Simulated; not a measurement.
# GdBi2IO4 (P4/mmm): melt, quench and glass, part 2 of 4

What does a liquid and a glass of the formula of GdBi2IO4 (P4/mmm) look like? Random packing, a short run at 3300 K, a quench and a relaxation.

DFT PBE, scalar-relativistic, plane waves, PAW. Earlier steps stand in the parts before.

**7. Positions and forces**

Extended XYZ, with forces in eV/Å:

```xyz
16
Lattice="7.075 0.000 0.000 0.000 7.075 0.000 0.000 0.000 7.075" Properties=species:S:1:pos:R:3:forces:R:3 pbc="T T T" time_fs=80.0 T=2554 dE=2.9808
Bi    0.659    3.743    5.344   -0.050   -1.078    0.828
Bi    5.695    6.424    2.192   -0.007   -0.011   -2.864
Bi   -0.304    0.189    5.302    0.374    0.748    2.643
Bi    3.190   -0.089    4.916   -0.923    1.987    0.842
Gd    1.722    6.672    0.979    2.693   -0.697    1.803
Gd    4.152    3.719    6.438    0.329   -0.424   -0.261
I     0.503    3.392    1.794    0.617    1.215    0.165
I     4.210    1.952    1.921   -1.100    0.574    0.228
O     2.049    6.511    3.300   -0.315   -0.156   -0.832
O     2.504    2.291    5.663   -0.688    0.998   -0.180
O     7.150    0.739    0.373    0.059   -1.094    0.022
O     5.139    0.219    4.067   -1.603   -0.146   -1.408
O     5.481    2.184    5.919    1.270    0.385   -0.811
O     5.745    5.323    5.838    0.923   -0.262   -0.237
O     2.138    5.308    6.169   -0.373   -1.119   -0.061
O     4.173    6.117    0.890   -1.205   -0.922    0.124
16
Lattice="7.075 0.000 0.000 0.000 7.075 0.000 0.000 0.000 7.075" Properties=species:S:1:pos:R:3:forces:R:3 pbc="T T T" time_fs=160.0 T=3433 dE=5.5789
Bi    0.667    3.235    5.160    0.698    2.048    1.879
Bi    5.825    6.198    1.843   -4.053   -0.572    0.115
Bi   -0.520    0.360    5.453   -1.032   -0.500   -1.217
Bi    3.018    0.098    4.856    2.907   -0.422    2.289
Gd    1.716    6.851    1.164    4.518   -0.974    1.014
Gd    4.293    3.830    6.502   -3.889   -1.215    1.159
I     0.406    3.431    2.093    0.658   -0.104   -0.007
I     3.913    1.900    1.854   -0.452   -0.069   -0.647
O     1.892    6.948    3.358   -3.459   -0.344   -2.881
O     2.404    1.977    5.548   -0.419    0.776    0.203
O     7.006    0.608    0.449   -0.674   -0.346    0.869
O     5.266    0.203    3.560   -0.071   -0.313    1.586
O     5.249    2.127    5.888    1.812   -2.579   -1.339
O     5.908    4.831    6.113    2.191    3.240   -0.362
O     2.195    4.746    6.346   -0.766    0.662   -1.506
O     3.429    5.438    1.811    2.032    0.711   -1.155
16
Lattice="7.075 0.000 0.000 0.000 7.075 0.000 0.000 0.000 7.075" Properties=species:S:1:pos:R:3:forces:R:3 pbc="T T T" time_fs=240.0 T=3065 dE=5.6676
Bi    0.197    3.258    5.277    2.461    3.153    0.720
Bi    5.822    5.891    1.706   -1.433   -0.244    0.568
Bi   -0.482    0.522    5.468    0.504   -2.038   -0.652
Bi    3.412    0.496    4.703   -4.276    1.102    1.691
Gd    1.810    7.027    1.458    1.192    0.800    0.023
Gd    3.774    4.052    6.405   -3.695   -1.576   -0.268
I     0.054    3.065    2.249    1.101    0.908   -0.377
I     3.885    2.094    2.066   -0.549   -0.089   -0.740
O     1.638    7.622    3.396   -0.763   -1.260   -0.861
O     2.023    2.194    5.789   -0.581    0.132    0.644
O     6.479    0.453    0.539    0.798   -0.255   -0.479
O     5.067   -0.572    4.306    2.680   -0.828   -1.217
O     4.446    2.273    5.281    1.843   -0.423    0.101
O     5.636    4.675    6.271    2.526    1.037    0.871
O     1.976    5.021    5.203   -0.452   -0.088    0.893
O     3.818    5.882    1.385   -1.355   -0.330   -0.919
16
Lattice="7.075 0.000 0.000 0.000 7.075 0.000 0.000 0.000 7.075" Properties=species:S:1:pos:R:3:forces:R:3 pbc="T T T" time_fs=320.0 T=4031 dE=4.9720
Bi    0.314    3.450    5.268    0.218    1.574    0.609
Bi    5.622    5.990    1.829   -0.222   -1.480    0.565
Bi   -0.624    0.468    5.735    1.509   -0.814    1.052
Bi    3.241    0.568    4.958   -2.401    0.153   -1.476
Gd    1.962    7.046    1.345   -1.784    0.177    1.435
Gd    3.449    4.310    6.378    2.648    1.249    0.759
I     0.342    3.192    2.163    0.353    0.522   -0.268
I     3.852    1.955    1.870    0.268    1.136    0.715
O     1.675    7.129    3.446    1.315    0.942   -0.393
O     2.526    2.705    5.664   -0.793   -2.993   -0.914
O     6.039    0.582    0.798    1.132    1.315   -0.656
O     5.593   -0.200    3.989   -2.082   -0.357   -0.070
O     5.383    2.933    5.820   -0.928   -1.014   -0.534
O     5.851    5.263    6.889   -0.048    0.397   -1.623
O     1.853    5.316    5.267    1.008    0.093    1.804
O     3.525    5.744    1.455   -0.192   -0.900   -1.004
16
Lattice="7.075 0.000 0.000 0.000 7.075 0.000 0.000 0.000 7.075" Properties=species:S:1:pos:R:3:forces:R:3 pbc="T T T" time_fs=400.0 T=4012 dE=3.3440
Bi   -0.069    3.751    5.537    2.953    0.013    0.857
Bi    5.581    6.289    1.893    0.128   -1.713   -0.544
Bi   -0.750    0.202    5.528    3.520    1.942    0.082
Bi    3.000    0.422    4.925   -2.264    0.250   -1.149
Gd    2.048    6.794    1.331   -0.969   -3.380    1.633
Gd    3.675    4.104    6.403    0.061   -1.310    1.792
I     0.290    3.554    2.001   -0.103    0.577    0.611
I     3.785    1.625    1.994    1.340    3.236    0.502
O     1.200    6.693    3.770    0.629    1.358   -0.950
O     1.605    2.511    6.555    0.430    1.449   -1.870
O     7.506    0.082    0.330   -0.506    0.214    0.647
O     4.898   -0.482    4.268   -1.740   -1.516   -1.996
O     5.440    2.557    5.894   -1.699   -0.437    0.125
O     5.646    5.691    6.769   -1.042   -1.252   -0.921
O     2.636    5.622    5.568   -0.482   -0.326    1.314
O     3.677    5.110    1.341   -0.256    0.896   -0.131
16
Lattice="7.075 0.000 0.000 0.000 7.075 0.000 0.000 0.000 7.075" Properties=species:S:1:pos:R:3:forces:R:3 pbc="T T T" time_fs=480.0 T=2596 dE=6.2112
Bi   -0.068    3.801    5.532    2.585   -1.808   -1.444
Bi    5.514    6.383    1.806   -1.263   -0.462    2.044
Bi   -0.959    0.397    5.769    2.105    0.855   -1.370
Bi    2.973    0.209    5.015   -1.598   -0.069    0.258
Gd    1.847    6.756    1.479    2.198   -0.675    1.687
Gd    4.034    3.938    7.065   -1.896    1.793   -1.193
I     0.293    3.749    1.594   -0.290   -0.073    0.254
I     4.016    1.938    2.255   -0.682   -0.451    0.251
O     1.598    6.667    3.675   -1.007   -0.169    0.400
O     1.772    2.683    4.763   -0.890    0.222    1.598
O     7.631    0.806    0.509   -3.110    0.891   -1.523
O     4.961   -0.794    3.928    0.457    0.072   -0.425
O     4.833    2.270    5.930    1.543   -0.433   -0.102
O     5.762    5.433    6.334   -1.533    0.518    1.778
O     2.279    5.784    6.712    0.847   -0.602   -3.590
O     3.177    4.923    1.602    2.532    0.390    1.376
```

**8. The quench, with velocities drawn anew**

File input.yaml:

```yaml
crystal:
  lattice:
    - [7.075260424, 0.0, 0.0]
    - [0.0, 7.075260424, 0.0]
    - [0.0, 0.0, 7.075260424]
  atoms:
    - { symbol: Bi, position: [0.9904104344, 0.5372756823, 0.7818475259] }
    - { symbol: Bi, position: [0.7793808482, 0.9022172701, 0.2552425318] }
    - { symbol: Bi, position: [0.8644508975, 0.0560727625, 0.8153727707] }
    - { symbol: Bi, position: [0.4202140265, 0.0295174456, 0.7087420503] }
    - { symbol: Gd, position: [0.2610478922, 0.954865435, 0.2090362493], spin: 7.52 }
    - { symbol: Gd, position: [0.5701322629, 0.5566300407, 0.9985751591], spin: 7.52 }
    - { symbol: I, position: [0.0414410063, 0.529848721, 0.2253561903] }
    - { symbol: I, position: [0.567560068, 0.273978269, 0.3186556177] }
    - { symbol: O, position: [0.2258690521, 0.9422758458, 0.5194665307] }
    - { symbol: O, position: [0.2504788344, 0.379148679, 0.673224277] }
    - { symbol: O, position: [0.0785403527, 0.1139363792, 0.0719817755] }
    - { symbol: O, position: [0.701239229, 0.8878462821, 0.5552031169] }
    - { symbol: O, position: [0.6831524821, 0.3208066976, 0.8381538665] }
    - { symbol: O, position: [0.8144307175, 0.7679474089, 0.8952624794] }
    - { symbol: O, position: [0.3221360573, 0.8175669084, 0.9486267098] }
    - { symbol: O, position: [0.4489946034, 0.6957967606, 0.2264752636] }
basis:
  ecutwfc: 420
kpoints:
  mp_grid: { grid: [1, 1, 1] }
hamiltonian:
  xc: pbe
scf:
  occupations: { method: gaussian, width: 0.1 }
  lower_state_search: "off"
  convergence: { dr2_threshold: 1.0e-06 }
output:
  forces: true
  stress: true
  eigenvalues: true
  populations: true
magnetization:
  spin_polarized: true
md:
  timestep: 2.0
  n_steps: 240
  ensemble: nvt_langevin
  friction: 0.04
  temperature: 3300
  initial_velocities: maxwell_boltzmann
  seed: 141650
  temperature_schedule: [{ n_steps: 240, end_temperature: 300 }]
```

On the command line:

```
> dft run input.yaml --threads 8 --pin off --max-ram 14336MiB --backend cpu --events-out ev --progress --plain --runs-dir out
```

What it wrote, cut to the lines that bear on the results:

```text
Warning: md: disabling space-group detection — thermal motion breaks the input geometry's symmetry, so no spatial operation reduces the k-mesh or symmetrises the density; time reversal is kept, so that k and −k are solved as one point where they differ and the mesh holds both, and exact [...]
Warning: scf.convergence.dr2_threshold = 1e-6 eV is looser than this run's default, which is 1e-7 eV or tighter. The error in the forces grows as the threshold's square root, so leave the key out unless less accurate forces are enough
Warning: output.stress: scf.convergence.dr2_threshold = 1e-6 eV is looser than the 1.6e-9 eV advised for a printed stress (1e-10 eV for each atom of the cell: 16). What an SCF threshold leaves in a stress goes as its square root, and in the free energy as the threshold itself, and one [...]
Warning: RAYON_NUM_THREADS=8 ignored (pool sized by the plan → 8); use --threads N
[...]
md step     0: t =     0.00 fs  T =  3093.8 K (target 3300.0 K)  F+E_penalty+E_count = -87814.09722522 eV  E_kin = 6.398370 eV  P_inst = 4.0812 GPa  (26 SCF iters)
[...]
md step     6: t =    12.00 fs  T =  3123.1 K (target 3231.2 K)  F+E_penalty+E_count = -87813.85791398 eV  E_kin = 6.459012 eV  P_inst = 3.7955 GPa  (10 SCF iters)
[...]
md step    12: t =    24.00 fs  T =  3534.3 K (target 3156.2 K)  F+E_penalty+E_count = -87813.08487532 eV  E_kin = 7.309445 eV  P_inst = 6.0861 GPa  (9 SCF iters)
[...]
md step    18: t =    36.00 fs  T =  3478.0 K (target 3081.2 K)  F+E_penalty+E_count = -87813.72347911 eV  E_kin = 7.192988 eV  P_inst = 5.0647 GPa  (9 SCF iters)
[...]
md step    22: t =    44.00 fs  T =  5038.5 K (target 3031.2 K)  F+E_penalty+E_count = -87814.81767423 eV  E_kin = 10.420395 eV  P_inst = 6.4157 GPa  (9 SCF iters)
md step    23: t =    46.00 fs  T =  4504.6 K (target 3018.8 K)  F+E_penalty+E_count = -87814.76369527 eV  E_kin = 9.316164 eV  P_inst = 6.9111 GPa  (9 SCF iters)
```

**9. The log goes on: quench, thermostat set-point from 3300 to 300 K**

Output, continued, cut to the lines that bear on the results:

```text
md step    24: t =    48.00 fs  T =  4265.3 K (target 3006.2 K)  F+E_penalty+E_count = -87814.63836747 eV  E_kin = 8.821259 eV  P_inst = 7.7652 GPa  (9 SCF iters)
[...]
md step    54: t =   108.00 fs  T =  1871.6 K (target 2631.2 K)  F+E_penalty+E_count = -87814.91977208 eV  E_kin = 3.870758 eV  P_inst = 9.7429 GPa  (8 SCF iters)
[...]
md step   144: t =   288.00 fs  T =  1262.1 K (target 1506.2 K)  F+E_penalty+E_count = -87816.52837535 eV  E_kin = 2.610257 eV  P_inst = 6.0892 GPa  (8 SCF iters)
md step   145: t =   290.00 fs  T =  1171.1 K (target 1493.8 K)  F+E_penalty+E_count = -87816.49926959 eV  E_kin = 2.421946 eV  P_inst = 5.9395 GPa  (8 SCF iters)
md step   146: t =   292.00 fs  T =  1341.5 K (target 1481.3 K)  F+E_penalty+E_count = -87816.46118678 eV  E_kin = 2.774442 eV  P_inst = 5.8380 GPa  (8 SCF iters)
```

**10. More of the same log: quench, thermostat set-point from 3300 to 300 K**

The log, continued, cut to the lines that bear on the results:

```text
md step   147: t =   294.00 fs  T =  1477.3 K (target 1468.7 K)  F+E_penalty+E_count = -87816.42933690 eV  E_kin = 3.055353 eV  P_inst = 5.5409 GPa  (8 SCF iters)
[...]
md step   170: t =   340.00 fs  T =  1035.9 K (target 1181.2 K)  F+E_penalty+E_count = -87817.43745246 eV  E_kin = 2.142308 eV  P_inst = 4.1035 GPa  (8 SCF iters)
[...]
     3     Bi     13.6175     0.0037
     4     Gd     17.3597     6.9330
     5     Gd     17.1736     6.9596
     6      I     16.9571     0.0037
     7      I     17.0181    -0.0053
     8      O      6.7250     0.0060
     9      O      6.8036     0.0032
    10      O      6.7065     0.0164
    11      O      6.8144     0.0025
    12      O      6.7960     0.0034
    13      O      6.7087     0.0117
    14      O      6.7112     0.0206
    15      O      6.7070     0.0206
  spilling = 0.003797 (of n_electrons = 178.000000)
```

Wall time 6.7 min (8 threads of Arm Neoverse V1, shared host); peak memory 0.68 GiB.

**11. Frames and traces**

One step in 10; energies are changes from step 0; msd is the mean square displacement from the start, the centre of mass held:

```csv
time (fs),T (K),potential energy change (meV/atom),pressure (GPa),msd O (Å²),msd I (Å²),msd Gd (Å²),msd Bi (Å²)
0.0,3094,0.0,4.1,0.000,0.000,0.000,0.000
20.0,3391,38.3,5.1,0.138,0.017,0.012,0.013
40.0,4214,-29.0,5.0,0.245,0.036,0.040,0.053
60.0,3127,-39.3,9.2,0.463,0.068,0.039,0.104
80.0,2464,-42.3,8.2,0.444,0.088,0.047,0.143
100.0,2154,-36.6,10.9,0.402,0.070,0.040,0.178
120.0,2691,-85.7,8.3,0.454,0.074,0.038,0.183
140.0,2918,8.8,9.9,0.595,0.153,0.063,0.179
160.0,2546,-84.2,5.4,0.708,0.298,0.095,0.183
180.0,2963,-65.0,8.8,0.844,0.475,0.094,0.157
200.0,2419,-46.9,6.3,0.933,0.654,0.110,0.150
220.0,2572,-135.1,5.4,1.000,0.798,0.165,0.133
240.0,2360,-113.8,5.1,1.023,0.729,0.225,0.145
260.0,2046,-122.6,6.3,1.044,0.676,0.248,0.165
280.0,1588,-140.2,6.5,1.067,0.680,0.265,0.189
300.0,1441,-149.8,4.1,0.971,0.690,0.228,0.187
320.0,1285,-215.1,2.4,0.821,0.702,0.187,0.196
340.0,1036,-208.8,4.1,0.729,0.630,0.165,0.202
360.0,1254,-222.7,4.9,0.726,0.571,0.143,0.200
380.0,948,-261.9,3.4,0.625,0.534,0.157,0.213
400.0,846,-264.0,4.0,0.644,0.560,0.195,0.215
420.0,862,-307.4,3.5,0.670,0.630,0.202,0.225
440.0,543,-316.8,3.2,0.619,0.686,0.247,0.235
460.0,386,-326.0,3.8,0.598,0.709,0.262,0.244
480.0,321,-347.7,2.9,0.557,0.732,0.289,0.248
```

time (fs), T (K) and a bar:
```
      0.0       3094 ####################
     20.0       3391 ######################
     42.0       4503 ##############################
     62.0       2439 ###############
     84.0       1931 ############
    104.0       1848 ###########
    126.0       2655 #################
    146.0       2637 #################
    166.0       2502 ################
    188.0       3369 ######################
    208.0       2412 ###############
    230.0       2917 ###################
    250.0       1813 ###########
    272.0       1005 #####
    292.0       1342 #######
    314.0       1534 #########
    334.0       1444 ########
    354.0       1364 #######
    376.0        905 ####
    396.0        743 ###
    418.0        920 ####
    438.0        475 #
    460.0        386 
    480.0        321
```

Pair distribution over the second half of the run:

```csv
r (Å),g O–O,g Bi–O,g Bi–Bi
0.68,0.00,0.00,0.00
0.84,0.00,0.00,0.00
1.00,0.00,0.00,0.00
1.16,0.00,0.00,0.00
1.32,0.00,0.00,0.00
1.48,0.00,0.00,0.00
1.64,0.00,0.00,0.00
1.80,0.00,0.19,0.00
1.96,0.00,2.54,0.00
2.12,0.03,4.75,0.00
2.28,0.21,4.30,0.00
2.44,0.74,2.09,0.00
2.60,1.73,1.30,0.00
2.76,1.86,0.35,0.00
2.92,2.20,0.65,0.00
3.08,1.92,0.53,0.00
3.24,1.74,1.01,1.91
3.40,1.14,1.15,2.08
```

First peaks of g(r) that rise above 1 (not always the tallest), and, where a minimum follows, the mean number of second-named atoms round a first-named one up to the next minimum:

```csv
pair,peak (Å),height,minimum (Å),neighbours
O–O,2.92,2.2,-,-
Bi–O,2.12,4.7,2.76,3.5
```

**12. Frames from the trajectory**

Extended XYZ, with forces in eV/Å:

```xyz
16
Lattice="7.075 0.000 0.000 0.000 7.075 0.000 0.000 0.000 7.075" Properties=species:S:1:pos:R:3:forces:R:3 pbc="T T T" time_fs=80.0 T=2464 dE=-0.6760
Bi    7.240    3.501    5.648    1.015   -0.518   -0.817
Bi    5.302    6.035    2.187    2.257    2.436   -0.281
Bi    6.133    0.295    5.923    3.885    1.753    0.937
Bi    3.364    0.443    4.984   -2.379   -0.658    1.002
Gd    1.919    6.766    1.430   -1.381    1.161   -0.871
Gd    4.030    4.069    6.932   -2.172    0.791   -0.402
I     0.083    3.756    1.703    1.520   -0.848    0.408
I     3.892    2.044    2.096   -0.320   -0.640   -0.321
O     2.221    7.013    3.423   -0.500   -0.697    1.643
O     2.019    1.941    5.352   -2.605    3.457    1.176
O    -0.123    0.752    0.859    0.563   -0.679   -0.460
O     5.097    6.463    4.203    0.288   -1.515   -1.099
O     5.306    2.644    5.263    0.976    0.753    1.256
O     5.448    5.603    6.592   -0.412   -1.832    1.187
O     2.376    5.600    6.849    0.894   -1.664   -2.268
O     3.582    5.153    2.028   -1.630   -1.300   -1.090
16
Lattice="7.075 0.000 0.000 0.000 7.075 0.000 0.000 0.000 7.075" Properties=species:S:1:pos:R:3:forces:R:3 pbc="T T T" time_fs=160.0 T=2546 dE=-1.3472
Bi    7.147    3.532    5.415    1.212    0.860    0.187
Bi    5.329    5.867    2.343    0.366    2.052    1.524
Bi    6.161    0.333    5.927    4.630   -1.832    0.080
Bi    3.430    0.314    5.026   -5.355   -1.974   -0.438
Gd    2.011    6.721    1.684    0.232   -0.143    0.573
Gd    3.984    4.180    7.005   -0.113    0.057   -2.095
I    -0.006    3.762    2.174    1.737   -1.741   -0.534
I     3.621    2.082    2.171   -0.153   -0.752    0.463
O     1.888    6.443    3.891    0.131    1.836   -1.103
O     1.560    2.070    5.885    0.027    0.154   -0.137
O     0.455   -0.223    0.416   -0.233    1.089   -0.329
O     5.362    5.216    4.456   -0.128    1.353   -0.057
O     5.384    2.410    5.792   -0.594    1.238    0.806
O     5.528    5.744    6.987   -2.480   -2.151    1.106
O     2.825    5.547    5.997    0.497    0.613    1.645
O     3.432    5.123    2.024    0.223   -0.657   -1.690
16
Lattice="7.075 0.000 0.000 0.000 7.075 0.000 0.000 0.000 7.075" Properties=species:S:1:pos:R:3:forces:R:3 pbc="T T T" time_fs=240.0 T=2360 dE=-1.8203
Bi    7.172    3.545    5.424    1.367    0.093    0.418
Bi    5.412    6.031    2.352    0.016    0.643   -0.595
Bi    6.496    0.237    5.673    2.202    0.020    0.891
Bi    3.165    0.322    5.257   -2.811    0.087    0.856
Gd    2.265    6.819    1.559   -1.296   -2.305   -2.866
Gd    4.496    4.113    6.825   -3.245    2.006   -0.711
I    -0.141    3.382    2.243    0.439    0.664    0.179
I     3.428    2.248    1.929    0.295   -0.194    0.240
O     1.967    7.106    3.525   -0.577   -0.156    1.779
O     1.107    2.164    6.440    0.047   -0.301   -0.780
O     0.441   -0.625    0.422    1.283    1.167    0.715
O     4.652    6.189    4.704    2.999   -1.479   -3.399
O     5.327    2.264    5.597    0.462    0.660    0.605
O     5.352    6.054    6.838   -2.238   -1.094    2.180
O     2.645    5.519    6.139    0.326   -0.875    0.354
O     3.676    5.022    1.734    0.733    1.066    0.132
16
Lattice="7.075 0.000 0.000 0.000 7.075 0.000 0.000 0.000 7.075" Properties=species:S:1:pos:R:3:forces:R:3 pbc="T T T" time_fs=320.0 T=1285 dE=-3.4412
Bi    7.198    3.459    5.331   -0.437    2.125   -0.359
Bi    5.544    6.127    2.429    0.664    1.884   -0.251
Bi    6.662    0.298    5.617   -0.559   -0.077    2.956
Bi    3.171    0.187    5.348   -0.010   -1.570   -1.908
Gd    2.351    6.752    1.270   -1.075   -1.134    0.701
Gd    4.369    4.218    6.963   -0.126    1.945   -1.394
I    -0.038    3.546    2.099    0.821   -0.037    0.001
I     3.553    2.160    1.628   -0.262   -0.232    1.065
O     2.095    7.053    3.340    0.744   -0.392    1.836
O     1.343    2.055    5.801    0.870   -0.884   -0.252
O     0.452    0.430    0.589    0.468   -0.868   -1.000
O     4.965    6.050    4.629   -0.110    0.494   -0.394
O     5.343    2.329    5.595    0.954   -0.175    0.286
O     5.066    6.471    7.107    0.071   -0.797   -0.011
O     2.643    5.235    6.250   -0.691    0.311    0.271
O     3.912    5.067    2.069   -1.320   -0.593   -1.546
16
Lattice="7.075 0.000 0.000 0.000 7.075 0.000 0.000 0.000 7.075" Properties=species:S:1:pos:R:3:forces:R:3 pbc="T T T" time_fs=400.0 T=846 dE=-4.2242
Bi    7.199    3.566    5.291    2.955    0.227   -0.192
Bi    5.416    6.195    2.463   -1.661   -0.079   -0.783
Bi    6.723    0.317    5.682   -1.444    0.280   -1.517
Bi    3.170    0.203    5.299   -0.237   -1.295   -0.378
Gd    2.092    6.598    1.330    2.317   -1.548    1.297
Gd    4.454    4.335    6.861   -1.789   -0.229   -0.509
I     0.030    3.739    1.973    0.901   -0.211    0.183
I     3.632    2.024    1.571   -0.461   -0.697    0.759
O     2.240    6.660    3.510   -0.226    0.150    1.007
O     1.575    2.105    5.485   -1.188    0.796   -0.361
O     0.524    0.286    0.333   -0.308    0.558    2.006
O     5.002    6.019    4.756   -0.397   -0.233   -0.566
O     5.588    2.412    5.793   -0.357   -0.919    0.069
O     5.121    6.235    7.250    1.686    2.027   -0.654
O     2.529    5.313    6.597   -0.487    0.330   -1.446
O     3.818    4.915    1.824    0.695    0.843    1.084
16
Lattice="7.075 0.000 0.000 0.000 7.075 0.000 0.000 0.000 7.075" Properties=species:S:1:pos:R:3:forces:R:3 pbc="T T T" time_fs=480.0 T=321 dE=-5.5631
Bi    7.352    3.590    5.223    0.619    0.643   -0.109
Bi    5.353    6.189    2.408    0.100    0.672    0.160
Bi    6.739    0.354    5.731    0.092    0.050    0.058
Bi    3.263    0.156    5.405   -0.308   -0.150   -1.293
Gd    2.168    6.529    1.413   -0.597   -1.489    1.113
Gd    4.509    4.418    6.684   -1.377   -0.511    0.021
I     0.165    3.795    1.849    0.476   -0.044    0.215
I     3.346    1.962    1.516    0.764    1.155    0.493
O     2.274    6.683    3.654   -0.221   -0.162   -0.131
O     1.426    2.025    5.001    0.299   -0.244   -0.026
O     0.625    0.531    0.445    0.078   -0.086    0.443
O     4.944    5.897    4.644    0.027   -0.188    0.002
O     5.690    2.365    5.777   -0.312    0.413    0.089
O     5.316    6.311    7.100    0.216    0.481   -0.037
O     2.518    5.461    6.480    0.390   -0.674   -0.451
O     3.912    4.908    1.793   -0.243    0.134   -0.548
```

(Part 2 of 4 ends here.)
